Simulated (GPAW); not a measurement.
Write an ASE script for GPAW 26.7.0 that does the following.

```
Task                : relaxation of cell and atoms
Functional          : PBEsol
Dispersion          : D4
Potentials or basis : PAW data sets generated in the run's folder for this functional
Cutoff              : 600 eV
Basis               : pw
k mesh              : 6 × 6 × 2
Occupations         : fermi-dirac, width 0.05 eV
Spin                : no spin polarisation
Maxiter             : 150
Optimizer           : BFGS
Fmax                : 0.02 eV/Å
Max steps           : 60
Convergence         : density=1e-05 forces=0.0001
```

Crystal: InAu3.

```
Au In
1.0
     3.16059    0.00000    0.00000
    -1.58029    2.73715    0.00000
     0.00000    0.00000    9.05757
Au In
3 1
Cartesian
  0.0000 1.8248 6.8077
  0.0000 1.8248 2.2499
  1.5803 0.9124 4.5288
  1.5803 0.9124 0.0000
```

The cell comes from a database or a generator and needn't be the stable form of this composition.

These files were run (other wordings do the same):

run.py

```python
from ase import Atoms
from ase.calculators.mixing import SumCalculator
from ase.filters import FrechetCellFilter
from ase.io import write
from ase.optimize import BFGS
from dftd4.ase import DFTD4
from gpaw import GPAW, PW, setup_paths

setup_paths.insert(0, '.')

atoms = Atoms(['Au', 'Au', 'Au', 'In'],
              cell=[[3.1605898, 0.0, 0.0],
                    [-1.5802949, 2.7371510577, 0.0],
                    [0.0, 0.0, 9.057575]],
              scaled_positions=[[0.3333333333, 0.6666666667, 0.751605],
                                [0.3333333333, 0.6666666667, 0.248395],
                                [0.6666666667, 0.3333333333, 0.5],
                                [0.6666666667, 0.3333333333, 0.0]],
              pbc=True)

calc = GPAW(mode=PW(600),
            xc='PBEsol',
            kpts={'size': (6, 6, 2), 'gamma': True},
            occupations={'name': 'fermi-dirac', 'width': 0.05},
            nbands=42,
            convergence={'density': 1e-05, 'forces': 0.0001},
            maxiter=150,
            txt='gpaw.txt')
atoms.calc = SumCalculator([calc, DFTD4(method='pbesol')])
opt = BFGS(FrechetCellFilter(atoms), trajectory='relax.traj', logfile='-')
done = opt.run(fmax=0.02, steps=60)
calc.write('gs.gpw')
write('result.traj', atoms)
print('Converged:', done)
print('Cell:', atoms.cell.cellpar().round(4))
print('Volume:', round(atoms.get_volume(), 4))
print(atoms.get_scaled_positions().round(5))
```

Potentials or basis: PAW data sets generated in the run's folder for this functional, pw.

Launch:

```bash
$ gpaw-setup -f PBEsol Au In
$ OMP_NUM_THREADS=1 python run.py
```

It gave:

| Item | Value |
| --- | --- |
| Relaxed volume | 18.13 Å³/atom |
| Relaxed cell | a = 3.087 Å, b = 3.087 Å, c = 8.785 Å, α = 90.00°, β = 90.00°, γ = 120.00° |
| Space group after relaxing (to 0.05 Å) | P-6m2 (No. 187) |
| Energy gained by relaxing | 44.2 meV/atom |
| Ionic steps | 7 |
| Pressure after relaxing | 0.1 GPa |
| Largest force after relaxing | 0.015 eV/Å |
| Band gap on the k mesh | none (metal or under the smearing width) |
| Dispersion energy per atom | -0.354 eV |

Caveat: the k mesh is coarse (spacing up to 0.38 Å⁻¹), so the values aren't converged; with this Au data set, volumes or pressures lay over 1.5 % or 2 GPa off other programs in two to four cells of ten; the real-space grid changes only in steps as the cell moves; pairwise dispersion overbinds metals, which lowers pressure and volume.

Wall time 6.6 min on 1 thread of Arm Neoverse V1, with other jobs on the host, peak memory 0.38 GiB.
